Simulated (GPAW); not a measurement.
# IrRu (P-6m2) in GPAW: convergence with plane-wave cutoff (eV)

Aim: find how far plane-wave cutoff (eV) must go before the results for IrRu settle, at RPBE. This setting moves, with any that are tied to it; all else stays.

Everything below comes from runs of GPAW 26.7.0. Logs are shortened: lines on timing, memory, paths and dates and some standing lists are left out, and cuts for length are marked. The log counts tension as positive stress, the text compression.

## (1) Starting point

It takes space group P-6m2 (No. 187, hexagonal). Conventional cell: a = 2.725 Å, b = 2.725 Å, c = 4.331 Å, α = 90.00°, β = 90.00°, γ = 120.00°. Ir (site symmetry -6m2) has 6 Ru at 2.68 Å and 6 Ir at 2.72 Å as nearest neighbours. Around Ru (site symmetry -6m2) lie 6 Ir at 2.68 Å and 6 Ru at 2.72 Å.

The cell comes from a database or a generator and needn't be the stable form of this composition.

## (2) With plane-wave cutoff (eV) 200

run.py

```python
from ase.dft.bandgap import bandgap
from ase.io import read, write
from ase.units import GPa
from gpaw import GPAW, PW

atoms = read('IrRu.xyz')

calc = GPAW(mode=PW(200),
            xc='RPBE',
            kpts={'size': (8, 8, 5), 'gamma': True},
            occupations={'name': 'fermi-dirac', 'width': 0.05},
            nbands=29,
            convergence={'density': 1e-05, 'energy': 1e-05},
            maxiter=100,
            txt='gpaw.txt')
atoms.calc = calc
energy = atoms.get_potential_energy()
forces = atoms.get_forces()
stress = atoms.get_stress()
calc.write('gs.gpw')
write('result.traj', atoms)
print(f'Energy: {energy:.6f} eV')
print('Forces (eV/A):')
print(forces.round(4))
print('Stress (GPa):', (stress / GPa).round(3))
print('Fermi level:', round(calc.get_fermi_level(), 4), 'eV')
print(f'Gap: {bandgap(calc)[0]:.4f} eV, direct: {bandgap(calc, direct=True)[0]:.4f} eV')
```

IrRu.xyz

```xyz
2
Lattice="2.7249110840 0.0000000000 0.0000000000 -1.3624555420 2.3598422218 0.0000000000 0.0000000000 0.0000000000 4.3306976446" Properties=species:S:1:pos:R:3 pbc="T T T"
Ir     0.0000000000      0.0000000000      2.1653488223
Ru     1.3624555421      0.7866140739      0.0000000000
```

Potentials or basis: the program's PAW data sets (release 1.2.1) made for this functional, pw.

Started as:

```sh
OMP_NUM_THREADS=1 python run.py
```

gpaw.txt:

```text
__  _  _
 | _ |_)|_||  |
 |__||  | ||/\| - 26.7.0

Input parameters:
  mode=PW(ecut=200.0),
  convergence={'density': 1e-05, 'energy': 1e-05},
  kpts=MonkhorstPack(size=(8, 8, 5), gamma=True),
  maxiter=100,
  nbands=29,
  occupations=Occupations(name='fermi-dirac', width=0.05),
  xc=XC(name='RPBE')

Diagonalizing LCAO Hamiltonian
Converting LCAO to pw mode

       Ir

           Ru

Atoms  # Å, Bohr magnetons
|   | symbol |        x |        y |        z |    initial magnetic moments |
|---|--------|----------|----------|----------|-----------------------------|
| 0 |     Ir | 0.000000 | 0.000000 | 2.165349 | ( 0.0000,  0.0000,  0.0000) |
| 1 |     Ru | 1.362456 | 0.786614 | 0.000000 | ( 0.0000,  0.0000,  0.0000) |

Unit cell  # Å
| periodic |         x |        y |        z |  lengths |     angles |
|----------|-----------|----------|----------|----------|------------|
|      yes |  2.724911 | 0.000000 | 0.000000 | 2.724911 |  90.000000 |
|      yes | -1.362456 | 2.359842 | 0.000000 | 2.724911 |  90.000000 |
|      yes |  0.000000 | 0.000000 | 4.330698 | 4.330698 | 120.000000 |

Number of symmetries: 12
Symmetry operations  # r_c * U_cc + t_c -> r_c
|    | kind |            matrix            |
|----|------|------------------------------|
|  0 |  σ   |  1, 1, 0,  0,-1, 0,  0, 0, 1 |
|  1 |  C2  |  1, 1, 0,  0,-1, 0,  0, 0,-1 |
|  2 |  E   |  1, 0, 0,  0, 1, 0,  0, 0, 1 |
|  3 |  σ   |  1, 0, 0,  0, 1, 0,  0, 0,-1 |
|  4 |  C3  |  0, 1, 0, -1,-1, 0,  0, 0, 1 |
|  5 |  S3  |  0, 1, 0, -1,-1, 0,  0, 0,-1 |
|  6 |  σ   |  0,-1, 0, -1, 0, 0,  0, 0, 1 |
|  7 |  C2  |  0,-1, 0, -1, 0, 0,  0, 0,-1 |
|  8 |  σ   | -1, 0, 0,  1, 1, 0,  0, 0, 1 |
|  9 |  C2  | -1, 0, 0,  1, 1, 0,  0, 0,-1 |
| 10 |  C3  | -1,-1, 0,  1, 0, 0,  0, 0, 1 |
| 11 |  S3  | -1,-1, 0,  1, 0, 0,  0, 0,-1 |

BZ-sampling:
  Number of BZ points: 320
  Number of IBZ points: 30

  Monkhorst-Pack size: [8, 8, 5]
  Monkhorst-Pack shift: [0.0625, 0.0625, 0.0]

K-points  # in reciprocal-cell coordinates
|     |                                coordinates |     weight |
|-----|--------------------------------------------|------------|
|   0 | (  0.00000000,   0.00000000,   0.00000000) | 0.00312500 |
|   1 | (  0.00000000,   0.00000000,   0.20000000) | 0.00625000 |
|   2 | (  0.00000000,   0.00000000,   0.40000000) | 0.00625000 |
|   3 | (  0.12500000,   0.00000000,   0.00000000) | 0.01875000 |
|   4 | (  0.12500000,   0.00000000,   0.20000000) | 0.03750000 |
|   5 | (  0.12500000,   0.00000000,   0.40000000) | 0.03750000 |
|   6 | (  0.25000000,  -0.12500000,   0.00000000) | 0.01875000 |
|   7 | (  0.25000000,  -0.12500000,   0.20000000) | 0.03750000 |
|   8 | (  0.25000000,  -0.12500000,   0.40000000) | 0.03750000 |
|   9 | (  0.25000000,   0.00000000,   0.00000000) | 0.01875000 |
| ... |                                            |            |
|  29 | (  0.50000000,   0.50000000,   0.40000000) | 0.01875000 |

Plane wave coefficients: 187
Cutoff: 200.0 eV

Spin-components: 1 (collinear spins)
Bands:           29
Projectors:      12
Spin-degeneracy: 2
Datatype:        complex128

Parallelization:
  kpt:    1
  domain: 1
  band:   1

Density:
  Valence electrons: 31.0
  Components: 1
  Grid points: [ 9  9 15]
  Charge: 0.0  # |e|

Potential:
  Grid points: [ 9  9 15]

species:
  Ir:
    name:    Iridium
    Z:       77.0
    valence: 15
    core:    62
    charge:  0.0  # [|e|]
    compensation charges:
      type: gauss
      rc: 0.40  # [Å]
      lmax: 2
    cutoffs:
      filter: 2.40  # [Å]
      core: 2.36  # [Å]
    projectors
    | kind |    occ | energy [eV] | rcut [Å] |
    |------|--------|-------------|----------|
    |   6s |  2.000 |      -6.219 |    1.296 |
    |   5p |  6.000 |     -54.684 |    1.328 |
    |   6p |  0.000 |      -1.215 |    1.328 |
    |   5d |  7.000 |      -7.118 |    1.286 |
    |    s |        |      20.992 |    1.296 |
    |    d |        |      20.093 |    1.286 |

    Using partial waves for Ir as LCAO basis

  Ru:
    name:    Ruthenium
    Z:       44.0
    valence: 16
    core:    28
    charge:  0.0  # [|e|]
    compensation charges:
      type: gauss
      rc: 0.39  # [Å]
      lmax: 2
    cutoffs:
      filter: 2.16  # [Å]
      core: 1.30  # [Å]
    projectors
    | kind |    occ | energy [eV] | rcut [Å] |
    |------|--------|-------------|----------|
    |   4s |  2.000 |     -76.255 |    1.281 |
    |   5s |  1.000 |      -4.126 |    1.281 |
    |   4p |  6.000 |     -46.371 |    1.286 |
    |   5p |  0.000 |      -0.913 |    1.286 |
    |   4d |  7.000 |      -5.146 |    1.254 |
    |    d |        |      22.066 |    1.254 |

    Using partial waves for Ru as LCAO basis

Reference energy: -607751.938091  # eV

eigensolver:
  PPCG
  Converge bands: occupied
  niter=2

density mixing:
  MSR1-Mixer
  Pratt-step length: 0.05
  Maximum mixing coefficient: 0.75
  Old densities: 10
  SVD Regularization: 0.005
  Good broyden scale: 1.0
  Trust region scale: 1.0
  Backstep threshold: 4.0
  History deletion threshold: 6.0
  Fourier metric: weight=20.0, sigma=0.015

occupation numbers:
  Fermi-Dirac:
    width: 0.0500  # eV

poisson solver:
  ecut: 1600.0  # eV

xc functional:
  name: RPBE with 2 nearest neighbor stencil

convergence criteria:
- Maximum integral of absolute [dens]ity change: 1e-05 electrons / valence electron
- Maximum [total energy] change in last 3 cyles: 1e-05 eV / valence electron
- Maximum integral of absolute [eigenst]ate change: 4e-08 eV^2 / valence electron
maximum number of iterations: 100

SCF iterations
|iter     | |      energy | eigst |  dens |
|---------|-|-------------|-------|-------|
|iter:   1| |  -17.342569 | -0.34 |       |
|iter:   2| |  -16.810859 | -3.11 | -1.11 |
|iter:   3| |  -16.217895 | -2.91 | -1.20 |
|iter:   4| |  -16.110116 | -3.09 | -1.47 |
|iter:   5| |  -16.108386 | -4.11 | -1.95 |
|iter:   6| |  -16.111120 | -3.75 | -2.23 |
|iter:   7| |  -16.110211 | -5.88 | -2.83 |
|iter:   8| |  -16.110252 | -7.13 | -3.79 |
|iter:   9| |  -16.110220c| -7.49c| -3.88 |
|iter:  10| |  -16.110224c| -8.53c| -5.05c|

Converged in 10 steps
Energy contributions relative to reference atoms: (reference = -607751.938091)

Energy contributions:
  Kinetic:          16.877701
  Coulomb:         -21.317338
  Zero:              2.028136
  External:          0.000000
  Xc:              -13.690927
  Entropy:          -0.015593
  Spinorbit:         0.000000
  ----------------------------
  Free energy:     -16.118020
  Extrapolated:    -16.110224

dipole moment: (-1.670749, -10.462976, -15.145749)  # |e|*Ang

Fermi level: 14.558
Eigenvalues  # (at kpt = [0.000, 0.000, 0.000])
| band index |      eig [eV] | occ [0-2] |
|------------|---------------|-----------|
|          0 |       -58.922 |     2.000 |
|        ... |               |           |
|          8 |         7.374 |     2.000 |
|          9 |        10.883 |     2.000 |
|         10 |        10.886 |     2.000 |
|         11 |        11.303 |     2.000 |
|         12 |        12.067 |     2.000 |
|         13 |        12.070 |     2.000 |
|         14 |        12.373 |     2.000 |
|         15 |        12.374 |     2.000 |
|         16 |        14.571 |     0.873 |
|         17 |        15.125 |     0.000 |
|         18 |        15.127 |     0.000 |
|         19 |        23.226 |     0.000 |
|         20 |        28.766 |     0.000 |
|         21 |        31.381 |     0.000 |
|         22 |        32.227 |     0.000 |
|         23 |        36.492 |     0.000 |
|        ... |               |           |
|         28 |        40.260 |     0.000 |

No gap
No difference between direct/indirect transitions

Forces  # eV/Ang
|        x |       y |       z |
|----------|---------|---------|
| -0.00000 | 0.00000 | 0.00000 |  # Ir   0
|  0.00000 | 0.00000 | 0.00000 |  # Ru   1

Stress tensor  # eV/Ang^3
|         x |         y |         z |
|-----------|-----------|-----------|
| -0.024194 | -0.000000 |  0.000000 |
| -0.000000 | -0.024194 |  0.000000 |
|  0.000000 |  0.000000 | -0.019430 |

# Writing to gs.gpw (mode='')
```

Run time: 6 s. Hardware: 1 thread of Arm Neoverse V2, shared host; peak memory 0.13 GiB.

What came out:

```
Free energy            : -16.1180 eV
Pressure               : 3.6 GPa
Band gap on the k mesh : none (metal or under the smearing width)
```

## (3) With plane-wave cutoff (eV) 250

run.py: that of step 2 with these lines changed.

```diff
@@ -7,3 +7,3 @@
 
-calc = GPAW(mode=PW(200),
+calc = GPAW(mode=PW(250),
             xc='RPBE',
```

IrRu.xyz is that of step 2.

Potentials or basis: the program's PAW data sets (release 1.2.1) made for this functional, pw.

Started as:

```sh
OMP_NUM_THREADS=1 python run.py
```

Wall time 6.6 s (1 thread of Arm Neoverse V2, shared host); peak memory 0.13 GiB.

What came out:

```yaml
Free_energy: -16.5751 eV
Pressure: -0.5 GPa
Band_gap_on_the_k_mesh: none (metal or under the smearing width)
```

## (4) With plane-wave cutoff (eV) 300

run.py: that of step 3 with these lines changed.

```diff
@@ -7,3 +7,3 @@
 
-calc = GPAW(mode=PW(250),
+calc = GPAW(mode=PW(300),
             xc='RPBE',
```

IrRu.xyz is that of step 3.

Started as:

```sh
OMP_NUM_THREADS=1 python run.py
```

Wall time 8.3 s (1 thread of Arm Neoverse V2, shared host); peak memory 0.13 GiB.

Results:

| Quantity | Value |
| --- | --- |
| Free energy | -17.0144 eV |
| Pressure | 0.3 GPa |
| Band gap on the k mesh | none (metal or under the smearing width) |

## (5) With plane-wave cutoff (eV) 350

run.py: that of step 4 with these lines changed.

```diff
@@ -7,3 +7,3 @@
 
-calc = GPAW(mode=PW(300),
+calc = GPAW(mode=PW(350),
             xc='RPBE',
```

IrRu.xyz is that of step 4.

Started as:

```sh
OMP_NUM_THREADS=1 python run.py
```

Run time: 8.5 s. Hardware: 1 thread of Arm Neoverse V2, shared host; peak memory 0.14 GiB.

Results:

* Free energy: -17.3202 eV
* Pressure: 3.5 GPa
* Band gap on the k mesh: none (metal or under the smearing width)

## (6) With plane-wave cutoff (eV) 400

run.py: that of step 5 with these lines changed.

```diff
@@ -7,3 +7,3 @@
 
-calc = GPAW(mode=PW(350),
+calc = GPAW(mode=PW(400),
             xc='RPBE',
```

IrRu.xyz is that of step 5.

Potentials or basis: the program's PAW data sets (release 1.2.1) made for this functional, pw.

Started as:

```sh
OMP_NUM_THREADS=1 python run.py
```

Wall time 10 s (1 thread of Arm Neoverse V2, shared host); peak memory 0.14 GiB.

Results:

```
Free energy            : -17.4886 eV
Pressure               : 6.5 GPa
Band gap on the k mesh : none (metal or under the smearing width)
```

## (7) With plane-wave cutoff (eV) 500

run.py: that of step 6 with these lines changed.

```diff
@@ -7,3 +7,3 @@
 
-calc = GPAW(mode=PW(400),
+calc = GPAW(mode=PW(500),
             xc='RPBE',
```

IrRu.xyz is that of step 6.

Started as:

```sh
OMP_NUM_THREADS=1 python run.py
```

Wall time 13 s (1 thread of Arm Neoverse V2, shared host); peak memory 0.15 GiB.

The run converged. Its results:

```yaml
Free_energy: -17.5926 eV
Pressure: 8.7 GPa
Band_gap_on_the_k_mesh: none (metal or under the smearing width)
```

## (8) With plane-wave cutoff (eV) 600

run.py: that of step 7 with these lines changed.

```diff
@@ -7,3 +7,3 @@
 
-calc = GPAW(mode=PW(500),
+calc = GPAW(mode=PW(600),
             xc='RPBE',
```

IrRu.xyz is that of step 7.

Started as:

```sh
OMP_NUM_THREADS=1 python run.py
```

It took 14 s on 1 thread of Arm Neoverse V2, shared host; peak memory 0.16 GiB.

The run converged. Its results:

- Free energy: -17.6146 eV
- Pressure: 9.4 GPa
- Band gap on the k mesh: none (metal or under the smearing width)

## (9) With plane-wave cutoff (eV) 800

run.py: that of step 8 with these lines changed.

```diff
@@ -7,3 +7,3 @@
 
-calc = GPAW(mode=PW(600),
+calc = GPAW(mode=PW(800),
             xc='RPBE',
```

IrRu.xyz is that of step 8.

Potentials or basis: the program's PAW data sets (release 1.2.1) made for this functional, pw.

Started as:

```sh
OMP_NUM_THREADS=1 python run.py
```

Wall time 25 s (1 thread of Arm Neoverse V2, shared host); peak memory 0.17 GiB.

Results (log left out):

| Property | Result |
| --- | --- |
| Free energy | -17.6196 eV |
| Pressure | 9.5 GPa |
| Band gap on the k mesh | none (metal or under the smearing width) |

## (10) With plane-wave cutoff (eV) 1000

run.py: that of step 9 with these lines changed.

```diff
@@ -7,3 +7,3 @@
 
-calc = GPAW(mode=PW(800),
+calc = GPAW(mode=PW(1000),
             xc='RPBE',
```

IrRu.xyz is that of step 9.

Started as:

```sh
OMP_NUM_THREADS=1 python run.py
```

It took 25 s on 1 thread of Arm Neoverse V2, shared host; peak memory 0.19 GiB.

Results (log left out):

```yaml
Free_energy: -17.6197 eV
Pressure: 9.5 GPa
Band_gap_on_the_k_mesh: none (metal or under the smearing width)
```

## (11) The series at a glance

| plane-wave cutoff (eV) | energy less the tightest run, at zero smearing (meV/atom) | pressure (GPa) | SCF cycles | CPU time (s) | peak memory (GiB) |
| --- | --- | --- | --- | --- | --- |
| 200 | 750.78 | 3.62 | 10 | 6 | 0.13 |
| 250 | 522.24 | -0.46 | 10 | 6.6 | 0.13 |
| 300 | 302.63 | 0.28 | 11 | 8.3 | 0.13 |
| 350 | 149.76 | 3.47 | 11 | 8.5 | 0.14 |
| 400 | 65.55 | 6.49 | 11 | 10 | 0.14 |
| 500 | 13.53 | 8.75 | 11 | 13 | 0.15 |
| 600 | 2.57 | 9.36 | 11 | 14 | 0.16 |
| 800 | 0.06 | 9.54 | 11 | 25 | 0.17 |
| 1000 | 0.00 | 9.55 | 11 | 25 | 0.19 |

Against the tightest run, the energy stays within 1 meV/atom from 800 on; the pressure stays within 0.1 GPa from 800 on. The tightest run that finished is the yardstick and may itself not be fully converged.
